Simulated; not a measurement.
# SiC2N4: field gradients as cell or settings change, part 3 of 4

Aim: follow the field gradients at the nuclei of SiC2N4 through further changes. The cell is a structure deposited in the COD. Its positions were relaxed in an earlier run. Planned: ions relaxed at fixed cell; functional r2SCAN at the relaxed positions; a check of total_charge; z stretched by -3 %, ions relaxed.

DFT, PBE, plane-wave PAW, default files, scalar-relativistic, frozen cores, as far as a step names no other. Earlier steps stand in the parts before.

### Step 4. Trying other settings (total_charge = -1)

Input file input.yaml:

```yaml
crystal:
  lattice:
    - [6.1885, 0.0, 0.0]
    - [0.0, 6.1885, 0.0]
    - [0.0, 0.0, 6.1885]
  atoms:
    - { symbol: Si, position: [0.0, 0.0, 0.0] }
    - { symbol: Si, position: [0.5, 0.5, 0.5] }
    - { symbol: C, position: [0.75, 0.75, 0.75] }
    - { symbol: C, position: [0.75, 0.25, 0.25] }
    - { symbol: C, position: [0.25, 0.25, 0.75] }
    - { symbol: C, position: [0.25, 0.75, 0.25] }
    - { symbol: "N", position: [0.8567194644, 0.8567194644, 0.8567194644] }
    - { symbol: "N", position: [0.6432805356, 0.3567194644, 0.3567194644] }
    - { symbol: "N", position: [0.1432805356, 0.1432805356, 0.8567194644] }
    - { symbol: "N", position: [0.3567194644, 0.6432805356, 0.3567194644] }
    - { symbol: "N", position: [0.8567194644, 0.1432805356, 0.1432805356] }
    - { symbol: "N", position: [0.6432805356, 0.6432805356, 0.6432805356] }
    - { symbol: "N", position: [0.1432805356, 0.8567194644, 0.1432805356] }
    - { symbol: "N", position: [0.3567194644, 0.3567194644, 0.6432805356] }
kpoints:
  mp_grid: { grid: [5, 5, 5] }
scf:
  occupations: { method: fermi_dirac, width: 0.02 }
hamiltonian:
  xc: pbe
  pseudopotentials: { kind: paw, frozen_core: stored }
output:
  forces: true
  stress: true
  populations: true
  efg: { quadrupole_moments_barn: { "N": 0.02044 } }
  write_density: true
  write_potential: true
  elf: true
  volumetric_format: npy
total_charge: -1
```

Run with:

```bash
$ dft run input.yaml --threads 4 --pin off --max-ram 8192MiB --backend cpu --events-out ev --progress --plain --runs-dir out
```

The program printed:

```text
Warning: RAYON_NUM_THREADS=4 ignored (pool sized by the plan → 4); use --threads N
Engine: dft, x86_64-unknown-linux-gnu
Pseudopotentials: kind: paw
Pseudopotential: Si, paw, valence charge 4, recommended cutoff 420 eV (normal), Si.paw
Pseudopotential: C, paw, valence charge 4, recommended cutoff 420 eV (normal), C.paw
Pseudopotential: N, paw, valence charge 5, recommended cutoff 420 eV (normal), N.paw
Functional definition: PBE
  parameter kappa = 0.804
  parameter beta = 0.06672455060314922
  exchange = pbe_x(kappa = kappa, mu = beta*pi^2/3)
  correlation = pbe_c(beta = beta)
Crystal: 14 atoms, lattice volume = 237.004 Å³
Basis set: ecut = 420 eV, 4625 PW (Γ), exchange–correlation on 90×90×90 points (8 copies of the dense FFT grid, shifted against one another)
Bands: 47, of which v1, the nominal top of the filled ones, is band 33 counted from 1 (32 counted from 0)
Symmetry: 48 space group operations
Space group: Pn-3m (ITA 224), of the structure as read, at distance tolerance 6.2e-5 Å
k-points: 10 of 125
Non-local potential: Si, projectors of the file, l = 0: 2, l = 1: 2, l = 2: 2
Non-local potential: C, projectors of the file, l = 0: 2, l = 1: 2, l = 2: 1
Non-local potential: N, projectors of the file, l = 0: 2, l = 1: 2, l = 2: 1
PAW form: soft (Blöchl's): semilocal exchange-correlation on the pseudo side does not see the compensation charge
PAW one-centre angular grid: Si, 110 points (default); XC on 64 Gauss nodes
PAW one-centre angular grid: C, 110 points (default); XC on 64 Gauss nodes
PAW one-centre angular grid: N, 110 points (default); XC on 64 Gauss nodes
Initial density: superposition of atomic densities (neutral atoms scaled as one to the charged cell's electrons: chi_scale 0, normalization atom), corrected by the library's trained network
Initial wavefunctions: pseudopotential atomic-orbital guess
Functional: x = pbe(κ = 0.804, μ = 0.2195149727645171), c = pbe(β = 0.06672455060314922)
SCF iter   1: F=—  HF=-5339.057312 eV  |F-HF|=—  |Δ(HF+E_count)|=         —  Δρ=2.26e-2  dr2=1.90e0  ethr=1.77e-3  ⟨swp⟩=8.1  Hψ=2514  notcnv=0  defer=12
preconditioner: auto → LDOS  [insulator: Δε(μ)=0.117 eV  Ē_g=14.831 eV  σ=0.020 eV  W_gap=0.75  n_scr=32 (ndim 8)  ℏωp=19.4 eV  f_vac=0.359  D(μ)=3.66/eV (n_scr^D=18)  ε∞_Penn≈2.7  β→1.0]
SCF iter   2: F=—  HF=-5338.971000 eV  |F-HF|=—  |Δ(HF+E_count)|=   8.63e-2  Δρ=2.84e-2  dr2=1.78e0  ethr=1.77e-3  ⟨swp⟩=3.0  Hψ=1012  notcnv=0  defer=71
SCF iter   3: F=—  HF=-5338.444155 eV  |F-HF|=—  |Δ(HF+E_count)|=   5.27e-1  Δρ=4.39e-3  dr2=7.83e-2  ethr=1.77e-3  ⟨swp⟩=2.3  Hψ=887  notcnv=0  defer=66
SCF iter   4: F=—  HF=-5338.430137 eV  |F-HF|=—  |Δ(HF+E_count)|=   1.40e-2  Δρ=2.12e-3  dr2=1.62e-2  ethr=1.20e-4  ⟨swp⟩=2.8  Hψ=731  notcnv=0  defer=63
SCF iter   5: F=—  HF=-5338.428760 eV  |F-HF|=—  |Δ(HF+E_count)|=   1.38e-3  Δρ=5.92e-4  dr2=2.40e-3  ethr=2.49e-5  ⟨swp⟩=2.4  Hψ=712  notcnv=0  defer=63
SCF iter   6: F=—  HF=-5338.428791 eV  |F-HF|=—  |Δ(HF+E_count)|=   3.15e-5  Δρ=2.85e-4  dr2=4.11e-4  ethr=3.69e-6  ⟨swp⟩=2.4  Hψ=682  notcnv=0  defer=63
SCF iter   7: F=—  HF=-5338.429029 eV  |F-HF|=—  |Δ(HF+E_count)|=   2.37e-4  Δρ=1.26e-4  dr2=3.22e-5  ethr=6.32e-7  ⟨swp⟩=2.0  Hψ=734  notcnv=0  defer=63
SCF iter   8: F=—  HF=-5338.428954 eV  |F-HF|=—  |Δ(HF+E_count)|=   7.49e-5  Δρ=2.75e-5  dr2=1.36e-6  ethr=4.96e-8  ⟨swp⟩=2.1  Hψ=761  notcnv=0  defer=63
SCF iter   9: F=-5338.428959 eV  HF=-5338.428959 eV  |F-HF|=4.87e-8  |Δ(HF+E_count)|=   4.93e-6  Δρ=5.72e-6  dr2=6.48e-8  ethr=1.54e-10  ⟨swp⟩=18.3  Hψ=4368  notcnv=0
SCF 1 converged in 9 iterations: F = -5338.428959 eV  dr2 = 6.48e-8
SCF converged after 9 iterations
Free energy (F): -5338.428959 eV
Harris-Foulkes:  -5338.428959 eV  (|F-HF|=4.87e-8)
Internal energy: -5338.416189 eV  (E = F + TS)
E sigma→0 (E₀):  -5338.422574 eV
Entropy (-TS):   -0.012769 eV (-0.912 meV/atom)
Fermi energy:    5.359312 eV
--- Per-component energies (eV) ---
  E_band       = -497.091024
  E_kinetic    = 1588.121864
  E_local      = -4957.783508  (includes V_loc(G=0)·N_el)
  E_nonlocal   = 562.205909
  E_hartree    = 1739.621448
  E_xc         = -798.826188
  E_vxc        = -961.000323  (∫ρ·V_xc dr)
  E_paw        = -2461.255561  (= ΣΔE_a)
  E_vpaw       = -207.888691  (= ΣTr[D̂ρ^β])
  E_aug_tail   = 0.000936  (compensation charges beyond the density's cutoff)
  E_ewald      = -1010.501089
  E_smearing   = -0.012769  (= −TS)
  E_closure    = 0.000000  (closes the sum)
  E_deformation_potential = -7.887243  (in the stress; not in F)
  Σ components = -5338.428959   (vs F -5338.428959, Δ=0.00e0)
--- Forces (eV/Å), atoms counted from 1 ---
  atom   1  Si     0.00000000    -0.00000000     0.00000000
  atom   2  Si    -0.00000000    -0.00000000    -0.00000000
  atom   3  C      0.00000000    -0.00000000    -0.00000000
  atom   4  C      0.00000000    -0.00000000    -0.00000000
  atom   5  C      0.00000000     0.00000000    -0.00000000
  atom   6  C      0.00000000    -0.00000000     0.00000000
  atom   7  N      0.15423493     0.15423493     0.15423493
  atom   8  N     -0.15423493     0.15423493     0.15423493
  atom   9  N     -0.15423493    -0.15423493     0.15423493
  atom  10  N      0.15423493    -0.15423493     0.15423493
  atom  11  N      0.15423493    -0.15423493    -0.15423493
  atom  12  N     -0.15423493    -0.15423493    -0.15423493
  atom  13  N     -0.15423493     0.15423493    -0.15423493
  atom  14  N      0.15423493     0.15423493    -0.15423493
  max |Σ_I F_I| component: 1.67e-16 eV/Å
--- Stress (GPa, compression-positive) ---
       37.605771       0.000000       0.000000
        0.000000      37.605771       0.000000
        0.000000       0.000000      37.605771
  P = ⅓ Tr σ = 37.6058 GPa (376.058 kbar)
--- PAW observables at the nuclei: V_zz in 10²¹ V/m², potentials from the cell's mean, atoms counted from 1 ---
  atom   1  Si V_zz =    -0.000000   η = 0.0000   by run symmetry: forbidden
            electrostatic potential = -1354.069414 V   contact ρ = none
  atom   2  Si V_zz =    -0.000000   η = 0.0000   by run symmetry: forbidden
            electrostatic potential = -1354.069414 V   contact ρ = none
  atom   3  C  V_zz =    -2.599001   η = 0.0000   by run symmetry: allowed
            electrostatic potential = -407.636266 V   contact ρ = none
  atom   4  C  V_zz =    -2.599001   η = 0.0000   by run symmetry: allowed
            electrostatic potential = -407.636266 V   contact ρ = none
  atom   5  C  V_zz =    -2.599001   η = 0.0000   by run symmetry: allowed
            electrostatic potential = -407.636266 V   contact ρ = none
  atom   6  C  V_zz =    -2.599001   η = 0.0000   by run symmetry: allowed
            electrostatic potential = -407.636266 V   contact ρ = none
  atom   7  N  V_zz =    +2.501552   η = 0.0000   by run symmetry: allowed   C_q = +1.2364 MHz
            electrostatic potential = -508.521068 V   contact ρ = none
  atom   8  N  V_zz =    +2.501552   η = 0.0000   by run symmetry: allowed   C_q = +1.2364 MHz
            electrostatic potential = -508.521068 V   contact ρ = none
  atom   9  N  V_zz =    +2.501552   η = 0.0000   by run symmetry: allowed   C_q = +1.2364 MHz
            electrostatic potential = -508.521068 V   contact ρ = none
  atom  10  N  V_zz =    +2.501552   η = 0.0000   by run symmetry: allowed   C_q = +1.2364 MHz
            electrostatic potential = -508.521068 V   contact ρ = none
  atom  11  N  V_zz =    +2.501552   η = 0.0000   by run symmetry: allowed   C_q = +1.2364 MHz
            electrostatic potential = -508.521068 V   contact ρ = none
  atom  12  N  V_zz =    +2.501552   η = 0.0000   by run symmetry: allowed   C_q = +1.2364 MHz
            electrostatic potential = -508.521068 V   contact ρ = none
  atom  13  N  V_zz =    +2.501552   η = 0.0000   by run symmetry: allowed   C_q = +1.2364 MHz
            electrostatic potential = -508.521068 V   contact ρ = none
  atom  14  N  V_zz =    +2.501552   η = 0.0000   by run symmetry: allowed   C_q = +1.2364 MHz
            electrostatic potential = -508.521068 V   contact ρ = none
--- Band table (eV; the first three rows and the last of 10) ---
  k-point 0: bands = ["-18.6766", "-18.0553", "-18.0553", "-18.0553", "-17.2949", "-16.2321", "-16.2321", "-16.2321", "-11.8219", "-10.6283", "-8.0400", "-8.0400", "-8.0400", "-7.3518", "-7.3518", "-7.3518", "-5.2154", "-5.2154", "-4.6317", "-4.6317", "-4.6317", "-4.2938", "-4.2938", "-4.2938", "-1.6262", "-1.6262", "-1.6262", "-1.5339", "-1.5339", "0.6131", "0.6131", "0.6131", "4.4716", "5.5191", "5.5191", "5.5191", "6.4035", "6.4035", "8.1792", "8.1792", "8.1792", "8.6940", "8.6940", "9.1653", "9.1653", "9.1653", "10.1636"]
  k-point 1: bands = ["-18.6385", "-18.1631", "-18.0551", "-18.0551", "-17.1517", "-16.3207", "-16.2322", "-16.2322", "-11.7152", "-10.7597", "-8.0592", "-8.0592", "-7.9484", "-7.4004", "-7.3228", "-7.3228", "-5.1692", "-5.1502", "-4.6978", "-4.6341", "-4.6341", "-4.4199", "-4.3415", "-4.3415", "-1.6040", "-1.5268", "-1.4654", "-1.4654", "-1.3189", "0.3884", "0.4269", "0.4269", "4.6760", "5.5789", "5.7501", "5.7501", "6.2635", "6.6822", "7.3309", "8.2397", "8.2397", "8.7762", "8.8779", "8.9131", "8.9131", "9.1540", "9.9017"]
  k-point 2: bands = ["-18.5277", "-18.3576", "-18.0549", "-18.0549", "-16.8587", "-16.5537", "-16.2324", "-16.2324", "-11.4350", "-11.0757", "-8.0876", "-8.0876", "-7.7439", "-7.5398", "-7.2781", "-7.2781", "-5.0392", "-4.9645", "-4.8596", "-4.6937", "-4.6386", "-4.6386", "-4.4139", "-4.4139", "-1.5568", "-1.5262", "-1.1341", "-1.1341", "-0.7924", "-0.1563", "0.0584", "0.0584", "5.2484", "5.7784", "5.9103", "6.2120", "6.2120", "6.3037", "7.3709", "8.0911", "8.0911", "8.1897", "8.7403", "8.7403", "9.0241", "9.4272", "9.4591"]
  k-point 9: bands = ["-18.6218", "-18.1456", "-18.0641", "-18.0641", "-17.1945", "-16.2959", "-16.2317", "-16.2317", "-11.7401", "-10.7272", "-8.0457", "-8.0457", "-7.9871", "-7.3904", "-7.3717", "-7.3717", "-4.9433", "-4.9433", "-4.8711", "-4.8559", "-4.8559", "-4.3010", "-4.3010", "-4.2225", "-1.5355", "-1.5355", "-1.4874", "-1.3259", "-1.3259", "0.3519", "0.3519", "0.5799", "5.3224", "5.5416", "5.5416", "6.5345", "6.5345", "6.5386", "7.0820", "7.0820", "7.7301", "7.9175", "7.9175", "8.8378", "8.8378", "8.8405", "9.2127"]
--- Löwdin populations: 14 sites ---
  site symbol       q [e]
     0     Si      2.4684
     1     Si      2.4684
     2      C      3.5608
     3      C      3.5608
     4      C      3.5608
     5      C      3.5608
     6      N      5.5452
     7      N      5.5452
     8      N      5.5452
     9      N      5.5452
    10      N      5.5452
    11      N      5.5452
    12      N      5.5452
    13      N      5.5452
  spilling = 0.022438 (of n_electrons = 65.000000)
```

It took 5.3 s on 4 threads of Intel Xeon Platinum 8259CL at 2.50GHz (Skylake/Cascade Lake), shared host; peak memory 0.72 GiB.

The run ends with no gap over 0.1 eV on the mesh, largest force 0.267 eV/Å, pressure 37.6 GPa. The extra charge sits in the bands of this small cell, so the Fermi level lies in a band.

Against step 2 (V_zz in 10²¹ V/m²):

```csv
site,atoms,"V_zz, PBE, rigid cores","V_zz, total_charge -1","η, PBE, rigid cores","η, total_charge -1"
Si,"1, 2",0.00,0.00,–,–
C,"3, 4, 5, …",-2.96,-2.60,0.00,0.00
N,"7, 8, 9, …",2.61,2.50,0.00,0.00
```

The sizes of the gradients above 0.15 moved by 12 % at C (-2.96 to -2.60).

Density in a lattice plane of the grid's cell (edges 6.19 and 6.19 Å, at 0.143 of the third edge), which holds N.

Values in e/Å³, 12 rows by 12 columns:
```
0.58 2.43 2.91 0.87 0.15 0.03 0.01 0.01 0.02 0.05 0.10 0.18
0.53 2.91 3.87 1.69 0.33 0.06 0.02 0.01 0.01 0.02 0.04 0.10
0.19 0.87 1.69 1.20 0.41 0.10 0.03 0.01 0.01 0.01 0.02 0.05
0.05 0.15 0.33 0.41 0.26 0.10 0.03 0.01 0.01 0.01 0.01 0.02
0.01 0.03 0.06 0.10 0.10 0.06 0.03 0.02 0.01 0.01 0.01 0.01
0.01 0.01 0.02 0.03 0.03 0.03 0.02 0.03 0.03 0.03 0.02 0.01
0.01 0.01 0.01 0.01 0.01 0.02 0.03 0.06 0.10 0.10 0.06 0.03
0.05 0.02 0.01 0.01 0.01 0.01 0.03 0.10 0.26 0.41 0.33 0.15
0.19 0.05 0.02 0.01 0.01 0.01 0.03 0.10 0.41 1.20 1.69 0.87
0.53 0.10 0.04 0.02 0.01 0.01 0.02 0.06 0.33 1.69 3.87 2.91
0.58 0.18 0.10 0.05 0.02 0.01 0.01 0.03 0.15 0.87 2.91 2.43
0.39 0.58 0.53 0.19 0.05 0.01 0.01 0.01 0.05 0.19 0.53 0.58
```
Columns run along the first of these edges and rows up along the second, over one cell in 12 and 12 even steps from the bottom left corner. Atoms in the plane (fractional): N at (0.14, 0.86), N at (0.86, 0.14).

ELF in the same plane.

Values, 12 rows by 12 columns:
```
0.68 0.82 0.62 0.75 0.41 0.06 0.01 0.01 0.03 0.10 0.18 0.17
0.78 0.62 0.23 0.80 0.54 0.14 0.02 0.01 0.02 0.03 0.05 0.18
0.56 0.75 0.80 0.74 0.52 0.23 0.06 0.02 0.02 0.03 0.03 0.10
0.17 0.41 0.54 0.52 0.45 0.28 0.10 0.02 0.02 0.02 0.02 0.03
0.02 0.06 0.14 0.23 0.28 0.21 0.06 0.02 0.02 0.02 0.01 0.01
0.01 0.01 0.02 0.06 0.10 0.06 0.02 0.06 0.10 0.06 0.02 0.01
0.02 0.01 0.01 0.02 0.02 0.02 0.06 0.21 0.28 0.23 0.14 0.06
0.17 0.03 0.02 0.02 0.02 0.02 0.10 0.28 0.45 0.52 0.54 0.41
0.56 0.10 0.03 0.03 0.02 0.02 0.06 0.23 0.52 0.74 0.80 0.75
0.78 0.18 0.05 0.03 0.02 0.01 0.02 0.14 0.54 0.80 0.23 0.62
0.68 0.17 0.18 0.10 0.03 0.01 0.01 0.06 0.41 0.75 0.62 0.82
0.19 0.68 0.78 0.56 0.17 0.02 0.01 0.02 0.17 0.56 0.78 0.68
```
Columns run along the first of these edges and rows up along the second, over one cell in 12 and 12 even steps from the bottom left corner. Atoms in the plane (fractional): N at (0.14, 0.86), N at (0.86, 0.14).

Both are smooth fields of the valence electrons: close to the nuclei they are not physical.

Maxima of ELF outside the ion cores: 0.90 on the N–Si line, 0.7 Å from N; 0.86 between the atoms, 0.6 Å from C.

(Continued in part 4 of 4.)
